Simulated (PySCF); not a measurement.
**CaC (triplet) at other levels of theory**

Starting from one script, swap the method and compare what comes out for CaC (triplet).

The runs use PySCF 2.14.0; method and basis as typed in the scripts.

3 further runs of the same task are left out: 3 that didn't finish.

## (1) The starting structure

CaC (triplet): 2 atoms, charge 0, spin multiplicity 3.

Bond lengths: Ca1–C2 2.415 Å.

## (2) Base script

File input.py:

```python
from pyscf import gto, dft

mol = gto.M(
    atom='Ca 0 0 0; C 0 0 2.415',
    basis='crenbl',
    ecp={'Ca': 'crenbl', 'C': 'crenbl'},
    charge=0,
    spin=2,
    verbose=4,
)
mf = dft.UKS(mol, xc='mn15')
mf = mf.newton()
mf.kernel()
mf.dip_moment()
print('orbital energies (hartree):', [e[max(0, n-3):n+3].round(4) for e, n in zip(mf.mo_energy, mol.nelec)])
```

Command:

```bash
OMP_NUM_THREADS=1 python input.py
```

The program printed:

```text
PySCF version 2.14.0

[INPUT] verbose = 4
[INPUT] num. atoms = 2
[INPUT] num. electrons = 14
[INPUT] charge = 0
[INPUT] spin (= nelec alpha-beta = 2S) = 2
[INPUT] symmetry False subgroup None
[INPUT] Mole.unit = angstrom
[INPUT] Symbol           X                Y                Z      unit          X                Y                Z       unit  Magmom
[INPUT]  1 Ca     0.000000000000   0.000000000000   0.000000000000 AA    0.000000000000   0.000000000000   0.000000000000 Bohr   0.0
[INPUT]  2 C      0.000000000000   0.000000000000   2.415000000000 AA    0.000000000000   0.000000000000   4.563688590825 Bohr   0.0

nuclear repulsion = 8.76483993242236
number of shells = 17
number of NR pGTOs = 33
number of NR cGTOs = 33
basis = crenbl
ecp = {'Ca': 'crenbl', 'C': 'crenbl'}

******** <class 'pyscf.soscf.newton_ah.SecondOrderUKS'> ********
method = SecondOrderUKS
initial guess = minao
damping factor = 0
level_shift factor = 0
DIIS = <class 'pyscf.scf.diis.CDIIS'>
diis_start_cycle = 1
diis_space = 8
diis_damp = 0
SCF conv_tol = 1e-09
SCF conv_tol_grad = None
SCF max_cycles = 50
direct_scf = True
direct_scf_tol = 1e-13
number electrons alpha = 8  beta = 6
XC library pyscf.dft.libxc version 7.0.0
    S. Lehtola, C. Steigemann, M. J.T. Oliveira, and M. A.L. Marques.,  SoftwareX 7, 1–5 (2018)
XC functionals = mn15
    H. S. Yu, X. He, S. L. Li, and D. G. Truhlar.,  Chem. Sci. 7, 5032-5051 (2016)
    H. S. Yu, X. He, S. L. Li, and D. G. Truhlar.,  Chem. Sci. 7, 5032-5051 (2016)
radial grids:
    Treutler-Ahlrichs [JCP 102, 346 (1995); DOI:10.1063/1.469408] (M4) radial grids

becke partition: Becke, JCP 88, 2547 (1988); DOI:10.1063/1.454033
pruning grids: <function nwchem_prune>
grids dens level: 3
symmetrized grids: False
atomic radii adjust function: <function treutler_atomic_radii_adjust>
small_rho_cutoff = 0
******** <class 'pyscf.dft.uks.UKS'> Newton solver flags ********
SCF tol = 1e-09
conv_tol_grad = None
max. SCF cycles = 50
direct_scf = True
direct_scf_tol = 1e-13
max_cycle_inner = 12
max_stepsize = 0.05
ah_start_tol = 1e+09
ah_level_shift = 0
ah_conv_tol = 1e-12
ah_lindep = 1e-14
ah_start_cycle = 1
ah_max_cycle = 40
ah_grad_trust_region = 2.5
kf_interval = 4
kf_trust_region = 5
canonicalization = True
Set conv_tol_grad to 3.16228e-05
tot grids = 34544
[... the frontier-level lines of each cycle are left out ...]

Initial guess E= -41.7924388707335  |g|= 0.433075
macro= 0  E= -41.9220019333123  delta_E= -0.129563  |g|= 0.72034  2 KF 14 JK
macro= 1  E= -41.9688717254588  delta_E= -0.0468698  |g|= 0.234548  3 KF 12 JK
macro= 2  E= -41.9699035277494  delta_E= -0.0010318  |g|= 0.0128191  2 KF 8 JK
macro= 3  E= -41.9699171949198  delta_E= -1.36672e-05  |g|= 0.000272887  2 KF 10 JK
macro= 4  E= -41.9699171949223  delta_E= -2.55085e-12  |g|= 6.9464e-06  1 KF 2 JK
Canonicalize SCF orbitals
macro X = 5  E=-41.9699171949223  |g|= 6.9464e-06  total 11 KF 52 JK
converged SCF energy = -41.9699171949223  <S^2> = 2.3702724  2S+1 = 3.2374511
Dipole moment(X, Y, Z, Debye): -0.00000,  0.00000, -6.09776
orbital energies (hartree): [array([-0.2215, -0.217 , -0.217 , -0.09  ,  0.1054,  0.1749]), array([-1.1562, -0.3932, -0.186 , -0.0644, -0.0644, -0.0602])]
```

Run time: 13 s. Hardware: 1 thread of Intel Xeon Platinum 8259CL at 2.50GHz, shared host; peak memory 0.23 GiB.

Base result: E(SCF) = -41.969917 Eh, 5 macro-iterations, ⟨S²⟩ = 2.370, μ = 6.10 D.

⟨S²⟩ = 2.37 against 2.00 for a pure state: the determinant is spin-contaminated. The bond length is a typed value, not an optimised one. The triplet is typed in the script; nothing here shows that it is the ground state.

## (3) Pbe

Edit 1 changes functional: mn15 → pbe.

Changes to input.py since step 2:

```diff
@@ -10,3 +10,3 @@
 )
-mf = dft.UKS(mol, xc='mn15')
+mf = dft.UKS(mol, xc='pbe')
 mf = mf.newton()
```

Command:

```bash
OMP_NUM_THREADS=1 python input.py
```

The program printed:

```text
[... 37 set-up lines left out, the same as in an earlier log ...]
XC functionals = pbe
    J. P. Perdew, K. Burke, and M. Ernzerhof.,  Phys. Rev. Lett. 77, 3865 (1996)
    J. P. Perdew, K. Burke, and M. Ernzerhof.,  Phys. Rev. Lett. 78, 1396 (1997)
    J. P. Perdew, K. Burke, and M. Ernzerhof.,  Phys. Rev. Lett. 77, 3865 (1996)
    J. P. Perdew, K. Burke, and M. Ernzerhof.,  Phys. Rev. Lett. 78, 1396 (1997)
[... 29 set-up lines left out, the same as in an earlier log ...]
[... the frontier-level lines of each cycle are left out ...]
[... 1 set-up line left out, the same as in an earlier log ...]
[... 1 set-up line left out, the same as in an earlier log ...]
Initial guess E= -41.7630311041876  |g|= 0.420628
macro= 0  E= -41.988197233279  delta_E= -0.225166  |g|= 0.403498  3 KF 16 JK
macro= 1  E= -42.0365448983025  delta_E= -0.0483477  |g|= 0.0408811  4 KF 22 JK
macro= 2  E= -42.0382580449848  delta_E= -0.00171315  |g|= 0.00547836  3 KF 9 JK
macro= 3  E= -42.0382585513332  delta_E= -5.06348e-07  |g|= 5.722e-05  2 KF 6 JK
macro= 4  E= -42.0382585513332  delta_E= -2.13163e-14  |g|= 9.88779e-06  1 KF 2 JK
Canonicalize SCF orbitals
macro X = 5  E=-42.0382585513332  |g|= 9.88779e-06  total 14 KF 61 JK
converged SCF energy = -42.0382585513332  <S^2> = 2.5616852  2S+1 = 3.3536161
Dipole moment(X, Y, Z, Debye): -0.00000, -0.00000, -5.57139
orbital energies (hartree): [array([-0.17  , -0.1447, -0.1447, -0.1076,  0.0509,  0.1222]), array([-1.0493, -0.3421, -0.1494, -0.0436, -0.0268, -0.0268])]
```

Run time: 7.9 s. Hardware: 1 thread of Intel Xeon Platinum 8259CL at 2.50GHz, shared host.

Outcome: E(SCF) = -42.038259 Eh, 5 macro-iterations, ⟨S²⟩ = 2.562, μ = 5.57 D.

⟨S²⟩ = 2.56 against 2.00 for a pure state: the determinant is spin-contaminated.

## (4) MP2 (UHF)

Edit 2 changes step after the SCF: none → mp2; SCF type: UKS → UHF; functional: mn15 → none (Hartree–Fock).

Changes to input.py since step 2:

```diff
@@ -1,2 +1,2 @@
-from pyscf import gto, dft
+from pyscf import gto, scf, mp
 
@@ -10,5 +10,6 @@
 )
-mf = dft.UKS(mol, xc='mn15')
+mf = scf.UHF(mol)
 mf = mf.newton()
 mf.kernel()
+mp.MP2(mf).kernel()
 mf.dip_moment()
```

Command:

```bash
OMP_NUM_THREADS=1 python input.py
```

The program printed:

```text
[... 20 set-up lines left out, the same as in an earlier log ...]
******** <class 'pyscf.soscf.newton_ah.SecondOrderUHF'> ********
method = SecondOrderUHF
[... 13 set-up lines left out, the same as in an earlier log ...]
******** <class 'pyscf.scf.uhf.UHF'> Newton solver flags ********
[... 18 set-up lines left out, the same as in an earlier log ...]
[... the frontier-level lines of each cycle are left out ...]
[... 1 set-up line left out, the same as in an earlier log ...]
[... 1 set-up line left out, the same as in an earlier log ...]
Initial guess E= -41.5330789705878  |g|= 0.779484
macro= 0  E= -41.6236300594876  delta_E= -0.0905511  |g|= 0.114776  4 KF 20 JK
macro= 1  E= -41.6385451973879  delta_E= -0.0149151  |g|= 0.0129592  3 KF 11 JK
macro= 2  E= -41.6385604057203  delta_E= -1.52083e-05  |g|= 0.000331156  2 KF 8 JK
macro= 3  E= -41.6385604057204  delta_E= -4.9738e-14  |g|= 4.83452e-06  1 KF 2 JK
Canonicalize SCF orbitals
macro X = 4  E=-41.6385604057204  |g|= 4.83452e-06  total 11 KF 46 JK
converged SCF energy = -41.6385604057204  <S^2> = 2.938953  2S+1 = 3.5715279

******** <class 'pyscf.mp.ump2.UMP2'> ********
nocc = (np.int64(8), np.int64(6)), nmo = (33, 33)
E(UMP2) = -41.7082063308989  E_corr = -0.0696459251785509
E(SCS-UMP2) = -41.7038496905125  E_corr = -0.0652892847920975
E_corr(same-spin) = -0.0210990293332657
E_corr(oppo-spin) = -0.0485468958452852
Dipole moment(X, Y, Z, Debye):  0.00000, -0.00000, -7.04382
orbital energies (hartree): [array([-0.3251, -0.3124, -0.3124, -0.0054,  0.1391,  0.253 ]), array([-1.3648, -0.4456, -0.2218,  0.099 ,  0.2051,  0.2051])]
```

Wall time 1.2 s (1 thread of Intel Xeon Platinum 8259CL at 2.50GHz, shared host).

Outcome: E(SCF) = -41.638560 Eh, 4 macro-iterations, E(MP2) − E(SCF) = -0.06965 Eh, ⟨S²⟩ = 2.939, μ = 7.04 D (of the SCF density).

⟨S²⟩ = 2.94 against 2.00 for a pure state: the determinant is spin-contaminated.

## (5) B3lyp

Edit 3 changes functional: mn15 → b3lyp.

Changes to input.py since step 2:

```diff
@@ -10,3 +10,3 @@
 )
-mf = dft.UKS(mol, xc='mn15')
+mf = dft.UKS(mol, xc='b3lyp')
 mf = mf.newton()
```

Command:

```bash
OMP_NUM_THREADS=1 python input.py
```

The program printed:

```text
[... 37 set-up lines left out, the same as in an earlier log ...]
XC functionals = b3lyp
    P. J. Stephens, F. J. Devlin, C. F. Chabalowski, and M. J. Frisch.,  J. Phys. Chem. 98, 11623 (1994)
[... 30 set-up lines left out, the same as in an earlier log ...]
[... the frontier-level lines of each cycle are left out ...]
[... 1 set-up line left out, the same as in an earlier log ...]
[... 1 set-up line left out, the same as in an earlier log ...]
[... 1 set-up line left out, the same as in an earlier log ...]
Initial guess E= -35.015459075964  |g|= 10.6958
macro= 0  E= -41.8669816373474  delta_E= -6.85152  |g|= 0.975342  3 KF 15 JK
macro= 1  E= -42.0678319868066  delta_E= -0.20085  |g|= 0.0728909  4 KF 22 JK
macro= 2  E= -42.0696898336716  delta_E= -0.00185785  |g|= 2.63438e-05  5 KF 19 JK
macro= 3  E= -42.0696898337327  delta_E= -6.10783e-11  |g|= 9.11639e-06  1 KF 2 JK
Canonicalize SCF orbitals
macro X = 4  E=-42.0696898337327  |g|= 9.11639e-06  total 14 KF 63 JK
converged SCF energy = -42.0696898337327  <S^2> = 2.589402  2S+1 = 3.370105
Dipole moment(X, Y, Z, Debye): -0.00000, -0.00000, -5.74992
orbital energies (hartree): [array([-0.193 , -0.1824, -0.1824, -0.0956,  0.0542,  0.1439]), array([-1.1195e+00, -3.8610e-01, -1.6630e-01, -1.8100e-02, -1.0000e-04,
       -1.0000e-04])]
```

Run time: 8.5 s. Hardware: 1 thread of Intel Xeon Platinum 8259CL at 2.50GHz, shared host.

Outcome: E(SCF) = -42.069690 Eh, 4 macro-iterations, ⟨S²⟩ = 2.589, μ = 5.75 D.

⟨S²⟩ = 2.59 against 2.00 for a pure state: the determinant is spin-contaminated.

## (6) Side by side

| run | E(SCF) (hartree) | from base (eV) | cycles | gap, α spin (eV) | SCF dipole (D) | after the SCF |
| --- | --- | --- | --- | --- | --- | --- |
| base | -41.969917 | 0 | 5 macro | 3.46 | 6.10 | n/a |
| pbe | -42.038259 | not comparable | 5 macro | 1.01 | 5.57 | n/a |
| MP2 (UHF) | -41.638560 | not comparable | 4 macro | 8.35 | 7.04 | MP2 correlation -1.895 eV |
| b3lyp | -42.069690 | not comparable | 4 macro | 2.36 | 5.75 | n/a |

Wall time on 1 thread of Intel Xeon Platinum 8259CL at 2.50GHz, shared host, start-up included: base 13 s; pbe 7.9 s; MP2 (UHF) 1.2 s; b3lyp 8.5 s.

**Reading.** The α-spin gap between the frontier levels is 1.0 eV with pbe (0 % exact exchange) and 3.5 eV with mn15 (44 %): exact exchange opens it. A lower total energy from another functional means nothing by itself.
